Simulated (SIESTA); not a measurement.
InAg3: equation of state with PBEsol

Crystal: InAg3.

```
CELL_PARAMETERS angstrom
3.08552 0.00000 0.00000
-1.54276 2.67214 0.00000
0.00000 0.00000 9.47326
ATOMIC_POSITIONS crystal
In 0.00000 0.00000 0.00000
Ag 0.33333 0.66667 0.74681
Ag 0.33333 0.66667 0.25320
Ag 0.00000 0.00000 0.50000
```

The cell comes from a database or a generator and needn't be the stable form of this composition.

```json
{
  "Program": "SIESTA 5.4.2",
  "Task": "equation of state",
  "Functional": "PBEsol",
  "Potentials or basis": "PseudoDojo 0.4 standard (PBEsol files)",
  "Basis": "DZP (energy shift 0.003 Ry; two zetas on semicore shells)",
  "Grid cutoff": "800 Ry",
  "Energy shift": "0.003 Ry",
  "k mesh": "10 × 10 × 3",
  "Occupations": "fermi-dirac, width 0.05 eV",
  "Spin": "no spin polarisation"
}
```

| Property | Result |
| --- | --- |
| Equilibrium volume | 18.15 Å³/atom (rough: see the caveat) |
| Bulk modulus at fixed shape and positions | 104 GPa (rough) |

Energy against volume, from the lowest point:
| volume (Å³/atom) | energy (meV/atom) |
| --- | --- |
| 18.355 | 0.00 |
| 18.745 | 5.18 |
| 19.136 | 14.65 |
| 19.527 | 27.82 |
| 19.917 | 44.30 |
| 20.308 | 63.41 |
| 20.698 | 84.81 |

All runs of the series together: 13 min on 1 thread of Intel(R) Xeon(R) 6975P-C (Granite Rapids) (shared host).

Caveat: the minimum lies near or beyond the end of the volumes run; short orbitals over semicore shells can move pressures by several GPa; the cell was scaled at fixed shape and fractional positions, which overstates the stiffness of a crystal with free parameters, most of all of layers and chains; the basis of atomic orbitals isn't converged, which shifts pressures, moduli and gaps.
